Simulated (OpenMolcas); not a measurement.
**Ta⁴⁺ among point charges: CASSCF levels and susceptibility**

Aim: the splitting of the states of Ta⁴⁺ in the field of 6 point charges, its lowest levels with spin-orbit coupling and its magnetic susceptibility.

The numbers are computed with OpenMolcas 26.06 (state-averaged CASSCF, spin-orbit coupling by RASSI with atomic mean-field integrals), except any that are marked as measured or tabulated.

1 further run of the same task is left out (it didn't finish).

## Step 1: What is computed

```
Species                           : Ta⁴⁺ (tantalum, Z = 73, 69 electrons)
Basis                             : ANO-RCC-VDZP [7s6p4d2f1g], 68 functions
Scalar Hamiltonian                : DKH2, point nucleus
Inactive shells                   : 1s 2s 2p 3s 3p 3d 4s 4p 4d 4f 5s 5p
Active space                      : 1 electron in 5 orbitals (5d)
Some configurations of this space : 5d
Orbitals                          : optimised for each spin and parity, averaged over all roots
```

Outer shells as boxes (Hund's rule):

5d
```
5d [↑ ][  ][  ][  ][  ]
```

The ion sits among 6 point charges of -1.7 e arranged as a tetragonal octahedron (D4h), 1.78 Å from the ion, with the axial distance 1.869 Å. The active orbitals were held to one l.

The work runs as a chain of OpenMolcas steps in one folder; each step below is one input file. Labels, J, g values, rates, χT and fits are worked out afterwards by a script from the matrices that RASSI stores. The input lists half of the charges; inversion (Group=XYZ) makes the rest.

## Step 2: One- and two-electron integrals

a.inp

```
&GATEWAY
Coord
1

Ta 0.0 0.0 0.0
Basis=ANO-RCC-VDZP
Group=XYZ
NoMove
AngMom=0.0 0.0 0.0
AMFI
XField
3 Angstrom 0
1.780000 0.000000 0.000000 -1.700000
0.000000 1.780000 0.000000 -1.700000
0.000000 0.000000 1.869000 -1.700000
&SEWARD
```

Started as:

```bash
> OMP_NUM_THREADS=1 MOLCAS_MEM=1689 MOLCAS_PROJECT=a pymolcas a.inp > a.log
```

Log:

```text
Basis set label: TA.ANO-RCC...7S6P4D2F1G.

      Electronic valence basis set:
      ------------------
      Associated Effective Charge  73.000000 au
      Associated Actual Charge     73.000000 au
      Nuclear Model: Point charge

      Shell  nPrim  nBasis  Cartesian Spherical Contaminant
         s      24       7        X
         p      21       6        X
         d      15       4                 X
         f      11       2                 X
         g       4       1                 X
                  Relativistic Douglas-Kroll-Hess integrals:
                    - DKH order of Hamiltonian: 2
                    - DKH order of Properties : 0
                  Atomic mean-field integrals
```

## Step 3: Reference wave functions, doublets of even parity, 5 roots

a.inp

```
&RASSCF
FileOrb=start.orb
Symmetry=1
Spin=2
nActEl=1 0 0
Inactive=15 19
Ras2=5 0
CIRoot=5 5 1
SDav=5
CIMx=300
Iter=120 100
PrWF=0.3
OrbListing=Nothing
MaxOrb=0
SupSym
1
20 4 5 6 7 8 10 11 12 13 14 16 17 18 19 20 23 24 25 26 27
0
>>> COPY $Project.JobIph JOB001
```

start.orb holds the contracted functions of the basis, ordered by shell, or the orbitals of the step before.

Log, cut to the lines that bear on the results:

```text
[...]
      Number of active orbitals                  5
[...]
      Spin quantum number                      0.5
[...]
      Active orbitals                            5   0
[...]
      Number of CSFs                             5
      Number of root(s) required                 5
[...]
      Convergence after  9 iterations
[...]
      Natural orbitals and occupation numbers for root  1
      sym 1:  -0.000000   1.000000  -0.000000  -0.000000   0.000000
      Natural orbitals and occupation numbers for root  2
      sym 1:  -0.000000   0.000000  -0.000000   1.000000   0.000000
      Natural orbitals and occupation numbers for root  3
      sym 1:   1.000000   0.000000   0.000000   0.000000   0.000000
::    RASSCF root number  1 Total energy: -15599.02417734
::    RASSCF root number  2 Total energy: -15599.02417734
::    RASSCF root number  3 Total energy: -15599.01447147
::    RASSCF root number  4 Total energy: -15598.90483697
::    RASSCF root number  5 Total energy: -15598.87933163
```

## Step 4: State interaction with spin-orbit coupling

a.inp

```
&RASSI
NrOfJobIphs=1 5
1 2 3 4 5
IphNames
JOB001
EJob
SpinOrbit
DIPRint=1.0
SOCoupling=1000.0
Subsets=2
Property=9
'ANGMOM' 1 'ANGMOM' 2 'ANGMOM' 3 'MLTPL  1' 1 'MLTPL  1' 2 'MLTPL  1' 3
'AMFI' 1 'AMFI' 2 'AMFI' 3
SOProperty=3
'ANGMOM' 1 'ANGMOM' 2 'ANGMOM' 3
```

Log, cut to the lines that bear on the results:

```text
SPIN-FREE ENERGIES:
  (Shifted by EMIN (a.u.) =     -15599.0241773435)
 SF State       Relative EMIN(au)   Rel lowest level(eV)    D:o, cm**(-1)      L_eff
     1             0.0000000000        0.0000000000              0.0000         2.0
     2             0.0000000000        0.0000000000              0.0000         2.0
     3             0.0097058755        0.2641103272           2130.1934         2.0
     4             0.1193403749        3.2474170360          26192.1848         2.0
     5             0.1448457101        3.9414525636          31789.9588         2.0
     Dipole printing threshold changed to   1.00000000E+00
Eigenvalues of complex Hamiltonian:
   -----------------------------------
  (Shifted by EMIN (a.u.) =     -15599.0241773435)
 SO State       Relative EMIN(au)   Rel lowest level(eV)    D:o, cm**(-1)     J-value
     1            -0.0069263153        0.0000000000              0.0000         1.8
     2            -0.0069263153        0.0000000000              0.0000         1.8
     3            -0.0016220179        0.1443372840           1164.1587         1.2
     4            -0.0016220179        0.1443372840           1164.1587         1.2
     5             0.0148259003        0.5919079400           4774.0595         1.8
     6             0.0148259003        0.5919079400           4774.0595         1.8
     7             0.1211563324        3.4853063983          28110.8919         2.2
     8             0.1211563324        3.4853063983          28110.8919         2.2
     9             0.1464580610        4.1738015075          33663.9794         1.2
    10             0.1464580610        4.1738015075          33663.9794         1.2
Weights of the five most important spin-orbit-free states for each spin-orbit state.
[...]
```

These steps took 1.8 s in all on 1 thread of Arm Neoverse V1, shared host.

States without spin-orbit coupling:

```
state  degeneracy  E (cm-1)  free-ion L (%)
   2E           2         0         D (100)
  2B2           1      2130         D (100)
  2A1           1     26192         D (100)
  2B1           1     31790         D (100)
```

With spin-orbit coupling:

```json
{"E (cm-1)": "0.0", "Degeneracy": "2", "Label": "E1/2", "2S+1": "2", "g": "0.03 0.54 0.54"}
{"E (cm-1)": "1164", "Degeneracy": "2", "Label": "E3/2", "2S+1": "2", "g": "0.41 0.41 2.18"}
{"E (cm-1)": "4774", "Degeneracy": "2", "Label": "E3/2", "2S+1": "2", "g": "0.49 2.55 2.55"}
{"E (cm-1)": "28111", "Degeneracy": "2", "Label": "E1/2", "2S+1": "2", "g": "1.97 2.55 2.55"}
{"E (cm-1)": "33664", "Degeneracy": "2", "Label": "E3/2", "2S+1": "2", "g": "2.14 2.14 2.67"}
```

Principal g values are given for doublets only; a zero marks a field direction without first-order Zeeman splitting.

Powder χT (cm³ K/mol): 0.02 at 2 K, 0.02 at 5 K, 0.02 at 10 K, 0.02 at 20 K, 0.02 at 50 K, 0.03 at 100 K, 0.04 at 150 K, 0.04 at 200 K, 0.05 at 250 K, 0.05 at 300 K.

Orbitals of the lowest block (energies include the constant potential of the surroundings):

```
shell     space  energy (hartree)  mean occupation  ⟨r²⟩ (bohr²)
   1s  inactive        -2484.4522            2.000      0.000446
   2s  inactive         -431.0764            2.000       0.00729
   2p  inactive         -378.9821            6.000       0.00601
   3s  inactive          -99.9163            2.000        0.0477
   3p  inactive          -84.0339            6.000        0.0483
   3d  inactive          -64.7713           10.000        0.0404
   4s  inactive          -20.4209            2.000         0.238
   4p  inactive          -15.0874            6.000         0.270
   4d  inactive           -7.9878           10.000         0.318
   4f  inactive           -0.0938           14.000         0.490
   5s  inactive           -1.7754            2.000          1.38
   5p  inactive           -0.3241            6.000          1.82
   5d      RAS2                              1.000          4.45
```

## Step 5: Summary of results

```
                                            quantity                              value
                                              method                             CASSCF
                              spin-free ground state     2E, 2-fold in its orbital part
first state of the same spin within the active space                   2B2 at 2130 cm⁻¹
                                        lowest level  2-fold E1/2, g = 0.03, 0.54, 0.54
                                          next level                        1164.2 cm⁻¹
                                         χT at 300 K                     0.05 cm³ K/mol
                           effective moment at 300 K                            0.65 μB
```

What this shows: The spin-free ground state (2E) comes to 100 % from free-ion D terms and keeps the highest spin of the shell. χT at 300 K is 0.05, against 0.38 cm³ K/mol for the spin alone, so orbital moment lowers it. The field of point charges can differ much from that of real complexes. This is an electrostatic model: the charges have no orbitals.
